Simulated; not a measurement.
# Nb2O5: field gradients as cell or settings change, part 3 of 4

More tests of how the quadrupolar parameters of Nb2O5 respond to changes of cell, atoms or settings. The cell is a COD entry. Its positions were relaxed in an earlier run. Planned: ions relaxed at fixed cell; a check of method with width; functional r2SCAN at the relaxed positions; a check of algorithm with beta with grid.

DFT, PBE, plane-wave PAW, default files, scalar-relativistic, as far as a step names no other. The steps go on from the part before.

### 4 Functional r2SCAN at the relaxed positions

input.yaml

```yaml
crystal:
  lattice:
    - [6.365, -2.44, 0.0]
    - [6.365, 2.44, 0.0]
    - [-1.44372, 0.0, 5.36929]
  atoms:
    - { symbol: Nb, position: [0.3809945701, 0.8982385097, 0.7479010794] }
    - { symbol: Nb, position: [0.1017614903, 0.6190054299, 0.7520989206] }
    - { symbol: Nb, position: [0.6190054299, 0.1017614903, 0.2520989206] }
    - { symbol: Nb, position: [0.8982385097, 0.3809945701, 0.2479010794] }
    - { symbol: O, position: [0.4484689741, 0.3359148823, 0.5333598552] }
    - { symbol: O, position: [0.6640851177, 0.5515310259, 0.9666401448] }
    - { symbol: O, position: [0.5515310259, 0.6640851177, 0.4666401448] }
    - { symbol: O, position: [0.3359148823, 0.4484689741, 0.0333598552] }
    - { symbol: O, position: [0.7219988968, 0.8665040129, 0.8718171235] }
    - { symbol: O, position: [0.1334959871, 0.2780011032, 0.6281828765] }
    - { symbol: O, position: [0.2780011032, 0.1334959871, 0.1281828765] }
    - { symbol: O, position: [0.8665040129, 0.7219988968, 0.3718171235] }
    - { symbol: O, position: [0.0971176694, 0.9028823306, 0.75] }
    - { symbol: O, position: [0.9028823306, 0.0971176694, 0.25] }
kpoints:
  mp_grid: { grid: [5, 5, 5] }
scf:
  occupations: { method: fermi_dirac, width: 0.02 }
hamiltonian:
  xc: r2scan
  pseudopotentials: { kind: paw }
output:
  forces: true
  stress: true
  populations: true
  efg:
    quadrupole_moments_barn: { Nb: -0.32, O: -0.02558 }
    contact_densities: true
  write_density: true
  write_potential: true
  elf: true
  volumetric_format: npy
```

On the command line:

```console
$ dft run input.yaml --threads 4 --pin off --max-ram 8192MiB --backend cpu --events-out ev --progress --plain --runs-dir out
```

Log:

```text
Warning: RAYON_NUM_THREADS=4 ignored (pool sized by the plan → 4); use --threads N
Nb: output.efg is read without spin–orbit coupling, which moves field gradients at and beside such atoms by some per cent and up to a factor of two; PAW files take it under magnetization.noncollinear and magnetization.spin_orbit
Engine: dft, x86_64-unknown-linux-gnu
Pseudopotentials: kind: paw
Pseudopotential: Nb, paw, valence charge 13, recommended cutoff 500 eV (meta_gga), Nb.paw
Pseudopotential: O, paw, valence charge 6, recommended cutoff 500 eV (meta_gga), O.paw
Functional definition: r2SCAN
  parameter k0 = 0.174
  parameter k1 = 0.065
  parameter a1 = 4.9479
  exchange = r2scan_x(k0 = k0, k1 = k1, a1 = a1)
  correlation = r2scan_c
Crystal: 14 atoms, lattice volume = 166.777 Å³
Basis set: ecut = 500 eV, 4231 PW (Γ), exchange–correlation on 200×200×180 points (64 copies of the dense FFT grid, shifted against one another)
Bands: 70, of which v1, the nominal top of the filled ones, is band 56 counted from 1 (55 counted from 0)
Symmetry: 4 space group operations
Space group: C2/c (ITA 15), of the structure as read, at distance tolerance 5.5e-5 Å
k-points: 39 of 125
Non-local potential: Nb, projectors of the file, l = 0: 3, l = 1: 2, l = 2: 2, l = 3: 1
Non-local potential: O, projectors of the file, l = 0: 2, l = 1: 2, l = 2: 1
PAW form: soft (Blöchl's): semilocal exchange-correlation on the pseudo side does not see the compensation charge
PAW frozen core: Nb, regenerated for the run's functional (the file was generated under x = pbe(κ = 0.804, μ = 0.2195149727645171), c = pbe(β = 0.06672455060314922))
PAW frozen core: O, regenerated for the run's functional (the file was generated under x = pbe(κ = 0.804, μ = 0.2195149727645171), c = pbe(β = 0.06672455060314922))
PAW one-centre angular grid: Nb, 590 points (default); XC on 160 Gauss nodes
PAW one-centre angular grid: O, 302 points (default); XC on 160 Gauss nodes
Initial density: superposition of atomic densities (neutral atoms: chi_scale 0, normalization atom), corrected by the library's trained network
Initial wavefunctions: pseudopotential atomic-orbital guess
Functional: x = r2scan, c = r2scan; τ floored in thin density (d = 2e-4 eV/Å³)
SCF iter   1: F=—  HF=-23954.795563 eV  |F-HF|=—  |Δ(HF+E_count)|=         —  Δρ=1.81e-2  dr2=7.12e-1  dr2_τ=1.03e0  ethr=1.77e-3  ⟨swp⟩=6.0  Hψ=9780  notcnv=0  defer=60
preconditioner: auto → Resta (q_TF=auto, 2.553 Å⁻¹)  ε∞=5.9  [insulator: Δε(μ)=3.464 eV  Ē_g=11.629 eV  σ=0.020 eV  W_gap=1.00  n_scr=40 (ndim 8)  ℏωp=25.7 eV  f_vac=0.038  D(μ)=0.00/eV (n_scr^D=0)  ε∞_Penn≈5.9]
SCF iter   2: F=—  HF=-23954.781875 eV  |F-HF|=—  |Δ(HF+E_count)|=   1.37e-2  Δρ=8.48e-3  dr2=4.30e-2  dr2_τ=4.43e-2  ethr=6.36e-4  ⟨swp⟩=2.7  Hψ=4769  notcnv=0  defer=306
SCF iter   3: F=—  HF=-23954.778700 eV  |F-HF|=—  |Δ(HF+E_count)|=   3.18e-3  Δρ=3.58e-3  dr2=1.19e-2  dr2_τ=1.16e-3  ethr=3.84e-5  ⟨swp⟩=2.0  Hψ=4220  notcnv=0  defer=306
SCF iter   4: F=—  HF=-23954.778130 eV  |F-HF|=—  |Δ(HF+E_count)|=   5.70e-4  Δρ=1.56e-3  dr2=2.64e-3  dr2_τ=3.13e-4  ethr=1.06e-5  ⟨swp⟩=2.0  Hψ=3784  notcnv=0  defer=306
SCF iter   5: F=—  HF=-23954.777907 eV  |F-HF|=—  |Δ(HF+E_count)|=   2.23e-4  Δρ=3.61e-4  dr2=1.47e-4  dr2_τ=2.29e-5  ethr=2.36e-6  ⟨swp⟩=2.0  Hψ=3588  notcnv=0  defer=306
SCF iter   6: F=—  HF=-23954.777968 eV  |F-HF|=—  |Δ(HF+E_count)|=   6.08e-5  Δρ=8.48e-5  dr2=2.02e-5  dr2_τ=1.36e-6  ethr=1.32e-7  ⟨swp⟩=2.7  Hψ=4520  notcnv=0  defer=306
SCF iter   7: F=—  HF=-23954.777910 eV  |F-HF|=—  |Δ(HF+E_count)|=   5.82e-5  Δρ=5.11e-5  dr2=3.88e-6  dr2_τ=5.05e-7  ethr=1.80e-8  ⟨swp⟩=2.0  Hψ=3769  notcnv=0  defer=306
SCF iter   8: F=—  HF=-23954.777909 eV  |F-HF|=—  |Δ(HF+E_count)|=   3.39e-7  Δρ=1.76e-5  dr2=5.94e-7  dr2_τ=8.70e-8  ethr=3.47e-9  ⟨swp⟩=2.0  Hψ=3924  notcnv=0  defer=306
SCF iter   9: F=-23954.777909 eV  HF=-23954.777909 eV  |F-HF|=1.03e-8  |Δ(HF+E_count)|=   2.61e-8  Δρ=3.22e-6  dr2=1.98e-8  dr2_τ=1.89e-9  ethr=8.93e-11  ⟨swp⟩=14.1  Hψ=18849  notcnv=0
SCF 1 converged in 9 iterations: F = -23954.777909 eV  dr2 = 1.98e-8
SCF converged after 9 iterations
Free energy (F): -23954.777909 eV
Harris-Foulkes:  -23954.777909 eV  (|F-HF|=1.03e-8)
Internal energy: -23954.777909 eV  (E = F + TS)
E sigma→0 (E₀):  -23954.777909 eV
Fermi energy:    9.640356 eV
--- Per-component energies (eV) ---
  E_band       = -805.679377
  E_kinetic    = 3331.646117
  E_local      = -7409.714962  (includes V_loc(G=0)·N_el)
  E_nonlocal   = 928.521045
  E_hartree    = 2505.673365
  E_xc         = -1413.064653
  E_vxc        = -2002.934041  (∫ρ·V_xc dr)
  E_paw        = -13952.853817  (= ΣΔE_a)
  E_vpaw       = -791.510620  (= ΣTr[D̂ρ^β])
  E_aug_tail   = 0.010165  (compensation charges beyond the density's cutoff)
  E_vtau       = 126.952137  (kinetic-family band-sum trace: ∫τ·v_τ [+ j·A + Jᵃ·Aᵃ] dr)
  E_ewald      = -7943.906037
  E_core_change = -1.089132  (= ΣΔE_core)
  E_smearing   = -0.000000  (= −TS)
  E_closure    = -0.000000  (closes the sum)
  Σ components = -23954.777909   (vs F -23954.777909, Δ=0.00e0)
--- Forces (eV/Å), atoms counted from 1 ---
  atom   1  Nb    -0.05770294    -0.11329444    -0.10508750
  atom   2  Nb     0.05770294    -0.11329444     0.10508750
  atom   3  Nb     0.05770294     0.11329444     0.10508750
  atom   4  Nb    -0.05770294     0.11329444    -0.10508750
  atom   5  O     -0.04803644    -0.06553373    -0.14394354
  atom   6  O      0.04803644    -0.06553373     0.14394354
  atom   7  O      0.04803644     0.06553373     0.14394354
  atom   8  O     -0.04803644     0.06553373    -0.14394354
  atom   9  O      0.00154363    -0.03513583     0.01011952
  atom  10  O     -0.00154363    -0.03513583    -0.01011952
  atom  11  O     -0.00154363     0.03513583    -0.01011952
  atom  12  O      0.00154363     0.03513583     0.01011952
  atom  13  O      0.00000000    -0.11622122     0.00000000
  atom  14  O      0.00000000     0.11622122     0.00000000
  max |Σ_I F_I| component: 0.00e0 eV/Å
--- Stress (GPa, compression-positive) ---
        1.254673       0.000000       0.008430
        0.000000       0.205618       0.000000
        0.008428       0.000000      -0.031715
  P = ⅓ Tr σ = 0.4762 GPa (4.762 kbar)
--- PAW observables at the nuclei: V_zz in 10²¹ V/m², potentials from the cell's mean, atoms counted from 1 ---
  atom   1  Nb V_zz =    +6.063422   η = 0.4710   by run symmetry: allowed   C_q = -46.9161 MHz
            electrostatic potential = -6133.093234 V   contact ρ = 540544.845915 e/Å³
  atom   2  Nb V_zz =    +6.063422   η = 0.4710   by run symmetry: allowed   C_q = -46.9161 MHz
            electrostatic potential = -6133.093234 V   contact ρ = 540544.845915 e/Å³
  atom   3  Nb V_zz =    +6.063422   η = 0.4710   by run symmetry: allowed   C_q = -46.9161 MHz
            electrostatic potential = -6133.093234 V   contact ρ = 540544.845915 e/Å³
  atom   4  Nb V_zz =    +6.063422   η = 0.4710   by run symmetry: allowed   C_q = -46.9161 MHz
            electrostatic potential = -6133.093234 V   contact ρ = 540544.845915 e/Å³
  atom   5  O  V_zz =    +1.279401   η = 0.7299   by run symmetry: allowed   C_q = -0.7913 MHz
            electrostatic potential = -625.297035 V   contact ρ = 2153.591202 e/Å³
  atom   6  O  V_zz =    +1.279401   η = 0.7299   by run symmetry: allowed   C_q = -0.7913 MHz
            electrostatic potential = -625.297035 V   contact ρ = 2153.591202 e/Å³
  atom   7  O  V_zz =    +1.279401   η = 0.7299   by run symmetry: allowed   C_q = -0.7913 MHz
            electrostatic potential = -625.297035 V   contact ρ = 2153.591202 e/Å³
  atom   8  O  V_zz =    +1.279401   η = 0.7299   by run symmetry: allowed   C_q = -0.7913 MHz
            electrostatic potential = -625.297035 V   contact ρ = 2153.591202 e/Å³
  atom   9  O  V_zz =    -3.505661   η = 0.3351   by run symmetry: allowed   C_q = +2.1683 MHz
            electrostatic potential = -625.180858 V   contact ρ = 2152.006813 e/Å³
  atom  10  O  V_zz =    -3.505661   η = 0.3351   by run symmetry: allowed   C_q = +2.1683 MHz
            electrostatic potential = -625.180858 V   contact ρ = 2152.006813 e/Å³
  atom  11  O  V_zz =    -3.505661   η = 0.3351   by run symmetry: allowed   C_q = +2.1683 MHz
            electrostatic potential = -625.180858 V   contact ρ = 2152.006813 e/Å³
  atom  12  O  V_zz =    -3.505661   η = 0.3351   by run symmetry: allowed   C_q = +2.1683 MHz
            electrostatic potential = -625.180858 V   contact ρ = 2152.006813 e/Å³
  atom  13  O  V_zz =    -2.231605   η = 0.9567   by run symmetry: allowed   C_q = +1.3803 MHz
            electrostatic potential = -625.172270 V   contact ρ = 2153.194308 e/Å³
  atom  14  O  V_zz =    -2.231605   η = 0.9567   by run symmetry: allowed   C_q = +1.3803 MHz
            electrostatic potential = -625.172270 V   contact ρ = 2153.194308 e/Å³
--- Band table (eV; the first three rows and the last of 39) ---
  k-point 0: bands = ["-48.1724", "-48.1527", "-48.1520", "-48.1473", "-23.8436", "-23.8167", "-23.8125", "-23.7908", "-23.7236", "-23.6466", "-23.5476", "-23.4993", "-23.4952", "-23.4826", "-23.4607", "-23.4320", "-10.4404", "-9.7815", "-9.7042", "-9.5490", "-9.1588", "-9.0379", "-8.7700", "-8.5815", "-8.5216", "-8.4994", "2.8237", "2.8625", "3.2486", "3.3463", "3.6036", "3.6176", "3.6834", "3.9379", "4.0601", "4.7063", "4.7491", "4.8719", "4.9327", "5.7476", "5.8136", "5.9530", "6.3086", "6.3686", "6.5218", "6.5257", "6.5963", "6.6823", "6.8761", "6.9258", "7.1558", "7.3410", "7.4143", "7.5099", "7.6826", "8.0746", "11.7672", "11.8205", "12.1279", "12.2592", "12.3631", "12.5283", "12.7867", "13.0433", "13.2166", "13.4071", "14.0196", "14.3811", "15.1384", "15.6296"]
  k-point 1: bands = ["-48.1707", "-48.1546", "-48.1519", "-48.1472", "-23.8269", "-23.8036", "-23.8016", "-23.7739", "-23.7237", "-23.6589", "-23.5618", "-23.5301", "-23.4972", "-23.4911", "-23.4562", "-23.4321", "-10.3293", "-9.7418", "-9.6138", "-9.4872", "-9.1365", "-9.0545", "-8.8512", "-8.6808", "-8.6073", "-8.6019", "2.9387", "2.9750", "3.2416", "3.3397", "3.5954", "3.7833", "3.8852", "4.1969", "4.2201", "4.5779", "4.6386", "4.9834", "5.0487", "5.2798", "5.4464", "5.9373", "6.1141", "6.2915", "6.3884", "6.5731", "6.6886", "6.7505", "6.7897", "6.9173", "6.9577", "7.3589", "7.4353", "7.5321", "7.6374", "8.0363", "11.7969", "11.9943", "12.0996", "12.1866", "12.3934", "12.6948", "12.7755", "13.1577", "13.3902", "13.4990", "13.9486", "14.2134", "15.3179", "15.7916"]
  k-point 2: bands = ["-48.1661", "-48.1601", "-48.1501", "-48.1481", "-23.7941", "-23.7867", "-23.7650", "-23.7363", "-23.7298", "-23.6901", "-23.5874", "-23.5764", "-23.5108", "-23.5075", "-23.4458", "-23.4363", "-10.0480", "-9.7743", "-9.4045", "-9.3566", "-9.0611", "-9.0359", "-8.9543", "-8.9011", "-8.8612", "-8.8037", "3.1341", "3.2141", "3.2804", "3.3265", "3.9091", "4.0613", "4.0717", "4.3062", "4.3482", "4.6041", "4.6984", "4.8177", "5.0421", "5.1501", "5.3013", "5.7621", "5.7964", "5.9473", "6.0512", "6.1839", "6.4763", "6.6144", "6.7623", "6.8918", "7.1596", "7.4284", "7.5018", "7.5376", "7.6905", "7.8907", "11.9049", "11.9530", "12.1985", "12.2151", "12.6082", "12.7343", "13.0565", "13.3946", "13.5752", "13.6150", "13.6959", "13.8930", "15.5079", "15.7476"]
  k-point 38: bands = ["-48.1612", "-48.1584", "-48.1542", "-48.1506", "-23.8099", "-23.7891", "-23.7836", "-23.7545", "-23.6568", "-23.6421", "-23.5758", "-23.5528", "-23.5345", "-23.5218", "-23.4848", "-23.4675", "-9.8779", "-9.7074", "-9.5963", "-9.5095", "-9.1266", "-9.0922", "-8.9681", "-8.8722", "-8.7443", "-8.6526", "2.9446", "2.9869", "3.1174", "3.3382", "3.8267", "3.9839", "4.0980", "4.2983", "4.4073", "4.5734", "4.6814", "4.9046", "5.0216", "5.3022", "5.6109", "5.8139", "6.0374", "6.2527", "6.2747", "6.4498", "6.4710", "6.5680", "6.7058", "6.8619", "6.9829", "7.2735", "7.4869", "7.5815", "7.6299", "7.7382", "11.3008", "11.4360", "12.2321", "12.5137", "12.6319", "12.8314", "13.2011", "13.2585", "13.4309", "13.7777", "14.0412", "14.0869", "14.9206", "15.1780"]
--- Löwdin populations: 14 sites ---
  site symbol       q [e]
     0     Nb     11.3374
     1     Nb     11.3374
     2     Nb     11.3374
     3     Nb     11.3374
     4      O      6.5344
     5      O      6.5344
     6      O      6.5344
     7      O      6.5344
     8      O      6.6952
     9      O      6.6952
    10      O      6.6952
    11      O      6.6952
    12      O      6.5781
    13      O      6.5781
  spilling = 0.005141 (of n_electrons = 112.000000)
```

It took 14 s on 4 threads of Intel Xeon Platinum 8488C (Sapphire Rapids), shared host; peak memory 1.4 GiB.

The run ends with gap on the mesh 3.12 eV, largest force 0.165 eV/Å, pressure 0.5 GPa.

Against step 2 (V_zz in 10²¹ V/m²):

```tsv
site	atoms	V_zz, PBE relaxed	V_zz, r2SCAN	η, PBE relaxed	η, r2SCAN
Nb	1, 2, 3, …	6.19	6.06	0.47	0.47
O5	5, 6, 7, …	1.24	1.28	0.59	0.73
O9	9, 10, 11, …	-3.37	-3.51	0.31	0.34
O13	13, 14	-2.14	-2.23	0.87	0.96
```

The sizes of the gradients above 0.15 moved by 3 % in the median, 4 % at the site that moves most (small gradients counted from 0.15; O13, -2.14 to -2.23). The cutoff follows the datasets, from 420 to 500 eV.

(Part 3 of 4 ends here.)
